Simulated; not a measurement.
# CaIn4Pd: a trial structure relaxed, part 3 of 3

Aim: relax CaIn4Pd from this start, structure listed in a database for this formula (Cmcm, No. 63), and see where it ends.

DFT PBE, scalar-relativistic, plane waves, PAW.

**4. Changing settings: mp_grid.shift [0.5, 0.5, 0.5], scf.algorithm density_mixing**

input.yaml reads:

```yaml
crystal:
  lattice:
    - [2.2634590877, -8.4575522013, 0.0]
    - [2.2634590877, 8.4575522013, 0.0]
    - [0.0, 0.0, 7.6638222983]
  atoms:
    - { symbol: Ca, position: [0.1281324497, 0.8718675503, 0.75] }
    - { symbol: Ca, position: [0.8718675503, 0.1281324497, 0.25] }
    - { symbol: In, position: [0.3172080573, 0.6827919427, 0.9509902218] }
    - { symbol: In, position: [0.6827919427, 0.3172080573, 0.0490097782] }
    - { symbol: In, position: [0.6827919427, 0.3172080573, 0.4509902218] }
    - { symbol: In, position: [0.3172080573, 0.6827919427, 0.5490097782] }
    - { symbol: In, position: [0.934378428, 0.065621572, 0.75] }
    - { symbol: In, position: [0.065621572, 0.934378428, 0.25] }
    - { symbol: In, position: [0.5, 0.5, 0.0] }
    - { symbol: In, position: [0.5, 0.5, 0.5] }
    - { symbol: Pd, position: [0.7730693523, 0.2269306477, 0.75] }
    - { symbol: Pd, position: [0.2269306477, 0.7730693523, 0.25] }
basis:
  ecutwfc: 420
kpoints:
  mp_grid: { grid: [10, 10, 6], shift: [0.5, 0.5, 0.5] }
hamiltonian:
  xc: pbe
scf:
  occupations: { method: gaussian, width: 0.1 }
  algorithm: density_mixing
output:
  forces: true
  eigenvalues: true
  stress: true
```

Run with:

```
> dft run input.yaml --threads 1 --pin off --max-ram 2560MiB --backend cpu --events-out ev --progress --plain --runs-dir out
```

What it wrote (excerpt; [...] marks lines left out):

```text
Warning: RAYON_NUM_THREADS=1 ignored (pool sized by the plan → 1); use --threads N
[...]
Pseudopotentials: kind: paw
Pseudopotential: Ca, paw, valence charge 10, recommended cutoff 420 eV (normal), Ca.paw
Pseudopotential: In, paw, valence charge 13, recommended cutoff 420 eV (normal), In.paw
Pseudopotential: Pd, paw, valence charge 18, recommended cutoff 420 eV (normal), Pd.paw
Functional definition: PBE
[...]
Crystal: 12 atoms, lattice volume = 293.422 Å³
[...]
  atom   5  In     0.00000000    -0.02100217    -0.00135042
  atom   6  In    -0.00000000     0.02100217     0.00135042
  atom   7  In    -0.00000000    -0.03012446    -0.00000000
  atom   8  In     0.00000000     0.03012446     0.00000000
[...]
--- Stress (GPa, compression-positive) ---
       -0.012009      -0.000000       0.000000
       -0.000000       0.033985      -0.000000
        0.000000      -0.000000      -0.025806
  P = ⅓ Tr σ = -0.0013 GPa (-0.013 kbar)
--- Band table (eV; the first three rows and the last of 90) ---
[...]
```

It took 2.8 min on 1 thread of Arm Neoverse V1, shared host; peak memory 1.7 GiB.

```
    run     ending  energy change  pressure (GPa)  gap (eV)  force (eV/Å)  cycles     time
 step 3  converged              0             0.0      0.00          0.01       -   22 min
variant  converged  -0.3 meV/atom             0.0      0.00          0.03       8  2.8 min
```

The energy is not variational in the mesh, so the sign tells nothing.

**5. Results**

The summary covers parts 1 to 3. Changes of volume or cell count from the first structure of part 1.

Formation energies count from the elements, computed with the same settings in runs not shown here.

| quantity | value |
| --- | --- |
| cell (conventional) | a = 4.527 Å, b = 16.915 Å, c = 7.664 Å, α = 90.00°, β = 90.00°, γ = 90.00° |
| space group | Cmcm (No. 63) |
| volume | 24.45 Å³/atom |
| gap on the mesh | none (metal) |
| formation energy from the elements | -0.437 eV/atom |

In words: The space group stayed Cmcm, and from the first guess the volume went from 23.73 to 24.45 Å³/atom. With -0.44 eV/atom it lies under the elements, which doesn't yet make it stable against other compounds of them.
